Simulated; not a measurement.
**NbC: stress in a strained cell**

Aim: deform NbC (equal xy, yz and zx engineering shear strains of -1 %) and compute stress, forces and field gradients with LAPW, PAW and all-electron datasets made for the crystal.

Method: DFT PBE, scalar-relativistic.

### Step 1. Starting point

It takes space group Fm-3m (No. 225, cubic). Conventional cell: a = 4.400 Å, b = 4.400 Å, c = 4.400 Å, α = 90.00°, β = 90.00°, γ = 90.00°. Around Nb (site symmetry m-3m) lie 6 C at 2.20 Å. C (site symmetry m-3m) is surrounded by 6 Nb at 2.20 Å.

Coordinates:

```
CELL_PARAMETERS angstrom
0.00000 2.20000 2.20000
2.20000 0.00000 2.20000
2.20000 2.20000 0.00000
ATOMIC_POSITIONS crystal
Nb 0.00000 0.00000 0.00000
C 0.50000 0.50000 0.50000
```

Atoms are numbered in the order of the input: Nb1, C2.

### Step 2. The deformed structure

Space group Fm-3m before, R-3m after.

### Step 3. LAPW, all electrons

input.yaml reads:

```yaml
crystal:
  lattice:
    - [-0.022, 2.189, 2.189]
    - [2.189, -0.022, 2.189]
    - [2.189, 2.189, -0.022]
  atoms:
    - { symbol: Nb, position: [0.0, 0.0, 0.0] }
    - { symbol: C, position: [0.5, 0.5, 0.5] }
kpoints:
  mp_grid: { grid: [14, 14, 14] }
scf:
  occupations: { method: fermi_dirac, width: 0.08 }
hamiltonian:
  xc: pbe
  pseudopotentials: { kind: all_electron, lapw: { basis_error: 0.00025 } }
output:
  forces: true
  stress: true
  eigenvalues: true
```

What it wrote, cut to the lines that bear on the results:

```text
LAPW: plane waves up to 9.519 Å⁻¹, error target 2.5e-4 eV per atom; small_component_spin mean_spin; C in spheres of 0.974 Å, 6 of its electrons in bands, Dirac shells []; Nb in spheres of 1.226 Å, 31 of its electrons in bands, Dirac shells []
[...]
Pseudopotentials: kind: all_electron
Pseudopotential: Nb, LAPW, valence charge 31, Koelling and Harmon's equation, gaussian nucleus
Pseudopotential: C, LAPW, valence charge 6, Koelling and Harmon's equation, gaussian nucleus
Functional definition: PBE
[...]
Crystal: 2 atoms, lattice volume = 21.294 Å³
Basis set: ecut = 345.2434758641114 eV, 325 PW (Γ), exchange–correlation at level 2
Bands: 23, of which v1, the nominal top of the filled ones, is band 19 counted from 1 (18 counted from 0)
Symmetry: 12 space group operations
Space group: R-3m (ITA 166), of the structure as read, at distance tolerance 2.8e-5 Å
k-points: 288 of 2744
[...]
SCF iter   1: F=—  HF=-104987.285227 eV  |F-HF|=—  |Δ(HF+E_count)|=         —  Δρ=1.85e-1  dr2=9.21e0  ethr=2.49e-2  ⟨swp⟩=2.0  Hψ=42216  notcnv=0
[...]
the basis was enlarged: its passes take 245.8 KiB over the memory plan, 1 of 1 planned eigensolver slots
[...]
SCF iter  10: F=-104983.606286 eV  HF=-104983.606286 eV  |F-HF|=4.07e-10  |Δ(HF+E_count)|=   5.86e-8  Δρ=4.13e-6  dr2=3.22e-9  ethr=7.02e-10  ⟨swp⟩=2.0  Hψ=21560  notcnv=0
[...]
SCF converged after 10 iterations
Free energy (F): -104983.606286 eV
[...]
E sigma→0 (E₀):  -104983.599330 eV
Entropy (-TS):   -0.013911 eV (-6.955 meV/atom)
Fermi energy:    21.753435 eV
[...]
--- Forces (eV/Å), atoms counted from 1 ---
  atom   1  Nb     0.00000000     0.00000000    -0.00000000
  atom   2  C     -0.00000000    -0.00000000     0.00000000
[...]
--- Stress (GPa, compression-positive) ---
       19.507011       1.820452       1.820452
        1.820452      19.507011       1.820452
        1.820452       1.820452      19.507011
  P = ⅓ Tr σ = 19.5070 GPa (195.070 kbar)
--- Band table (eV; the first three rows and the last of 288) ---
[...]
```

It took 58 s on 1 thread, shared host.

This run gives: pressure 19.51 GPa; no gap.

### Step 4. Frozen-core PAW

Edit input.yaml of step 3 so:

```diff
@@ -14,3 +14,3 @@
   xc: pbe
-  pseudopotentials: { kind: all_electron, lapw: { basis_error: 0.00025 } }
+  pseudopotentials: { kind: paw }
 output:
@@ -19 +19,2 @@
   eigenvalues: true
+  efg: { contact_densities: true }
```

What it wrote, cut to the lines that bear on the results:

```text
Nb: output.efg is read without spin–orbit coupling, which moves field gradients at and beside such atoms by some per cent and up to a factor of two; PAW files take it under magnetization.noncollinear and magnetization.spin_orbit
[...]
Pseudopotentials: kind: paw
Pseudopotential: Nb, paw, valence charge 13, recommended cutoff 420 eV (normal)
Pseudopotential: C, paw, valence charge 4, recommended cutoff 420 eV (normal)
[... 1 set-up line as earlier in the session ...]
[...]
Crystal: 2 atoms, lattice volume = 21.294 Å³
Basis set: ecut = 420 eV, 411 PW (Γ), exchange–correlation on 48×48×48 points (8 copies of the dense FFT grid, shifted against one another)
Bands: 13, of which v1, the nominal top of the filled ones, is band 9 counted from 1 (8 counted from 0)
[... 2 set-up lines as earlier in the session ...]
k-points: 288 of 2744
[...]
  atom   1  Nb     0.00000000     0.00000000     0.00000000
  atom   2  C     -0.00000000    -0.00000000     0.00000000
[...]
--- Stress (GPa, compression-positive) ---
       19.544968       1.819390       1.819390
        1.819390      19.544968       1.819390
        1.819390       1.819390      19.544968
  P = ⅓ Tr σ = 19.5450 GPa (195.450 kbar)
--- PAW observables at the nuclei: V_zz in 10²¹ V/m², potentials from the cell's mean, atoms counted from 1 ---
  atom   1  Nb V_zz =    -0.157406   η = 0.0000   by run symmetry: allowed
            electrostatic potential = -6145.662522 V   contact ρ = 540910.565081 e/Å³
  atom   2  C  V_zz =    -0.012409   η = 0.0000   by run symmetry: allowed
            electrostatic potential = -427.764854 V   contact ρ = 869.317347 e/Å³
--- Band table (eV; the first three rows and the last of 288) ---
  k-point 0: bands = ["-35.8416", "-11.5331", "-11.5331", "-11.5079", "6.1196", "18.3393", "18.3393", "18.5516", "19.4956", "19.4956", "19.6037", "20.2058", "20.2058", "27.9880", "29.7535", "42.7761", "42.7761"]
[...]
```

Wall time 6 s (1 thread, shared host).

Result: pressure 19.54 GPa; no gap; Vzz Nb1 -0.16 (η = 0.00), C2 -0.01 (η = 0.00) (10²¹ V/m²).

### Step 5. All-electron PAW on datasets made for the crystal

Edit input.yaml of step 4 so:

```diff
@@ -14,3 +14,3 @@
   xc: pbe
-  pseudopotentials: { kind: paw }
+  pseudopotentials: { kind: all_electron, datasets: crystal }
 output:
```

What it wrote, cut to the lines that bear on the results:

```text
[...]
band count auto-derived: 15 (N_el = 17.0; filled up to band 9; 13 by the electrons, moments and atoms)
Nb: output.efg is read without spin–orbit coupling, which moves field gradients at and beside such atoms by some per cent and up to a factor of two; PAW files take it under magnetization.noncollinear and magnetization.spin_orbit
[...]
[... 1 set-up line as earlier in the session ...]
Pseudopotential: Nb, paw, valence charge 13, recommended cutoff 340 eV (normal), Koelling and Harmon's equation, gaussian nucleus
Pseudopotential: C, paw, valence charge 4, recommended cutoff 340 eV (normal), Koelling and Harmon's equation, gaussian nucleus
[... 1 set-up line as earlier in the session ...]
[...]
Crystal: 2 atoms, lattice volume = 21.294 Å³
Basis set: ecut = 340 eV, 307 PW (Γ), exchange–correlation on 40×40×40 points (8 copies of the dense FFT grid, shifted against one another)
[...]
--- Forces (eV/Å), atoms counted from 1 ---
  atom   1  Nb     0.00000000     0.00000000     0.00000000
  atom   2  C     -0.00000000    -0.00000000     0.00000000
[...]
--- Stress (GPa, compression-positive) ---
       19.508148       1.820495       1.820495
        1.820495      19.508148       1.820495
        1.820495       1.820495      19.508148
  P = ⅓ Tr σ = 19.5081 GPa (195.081 kbar)
--- PAW observables at the nuclei: V_zz in 10²¹ V/m², potentials from the cell's mean, atoms counted from 1 ---
  atom   1  Nb V_zz =    -0.155480   η = 0.0000   by run symmetry: allowed
            electrostatic potential = -6145.706353 V   contact ρ = 540970.324390 e/Å³
  atom   2  C  V_zz =    -0.010782   η = 0.0000   by run symmetry: allowed
            electrostatic potential = -427.766044 V   contact ρ = 869.466970 e/Å³
--- Band table (eV; the first three rows and the last of 288) ---
  k-point 0: bands = ["-33.9393", "-9.6283", "-9.6283", "-9.6031", "8.0247", "20.2428", "20.2428", "20.4553", "21.3986", "21.3986", "21.5071", "22.1078", "22.1078", "29.9085"]
[...]
```

Wall time 20 s (1 thread, shared host).

Read from it: pressure 19.51 GPa; no gap; Vzz Nb1 -0.16 (η = 0.00), C2 -0.01 (η = 0.00) (10²¹ V/m²).

### Step 6. Stress and forces compared

Stress (GPa, compression positive):

| method | xx | yy | zz | yz | xz | xy |
| --- | --- | --- | --- | --- | --- | --- |
| LAPW | 19.51 | 19.51 | 19.51 | 1.82 | 1.82 | 1.82 |
| PAW | 19.54 | 19.54 | 19.54 | 1.82 | 1.82 | 1.82 |
| crystal datasets | 19.51 | 19.51 | 19.51 | 1.82 | 1.82 | 1.82 |

```
          method  pressure (GPa)  Vzz Nb1 (10²¹ V/m²)  Vzz C2 (10²¹ V/m²)  SCF cycles, all passes  time
            LAPW           19.51                    –                   –                      10  58 s
             PAW           19.54                -0.16               -0.01                       6   6 s
crystal datasets           19.51                -0.16               -0.01                       9  20 s
```

### Step 7. What came out

| quantity | value |
| --- | --- |
| pressure | LAPW 19.51, PAW 19.54, crystal datasets 19.51 GPa |
| largest shear or deviatoric stress (LAPW) | 1.82 GPa |

The largest part of the stress beyond the pressure is 1.82 GPa in size; the atoms are carried along and not relaxed. No run of the undeformed cell stands beside it, so the pressure holds what the given cell had before the change. PAW: stress within 0.04 GPa of LAPW. Crystal datasets: stress within 0.01 GPa of LAPW.
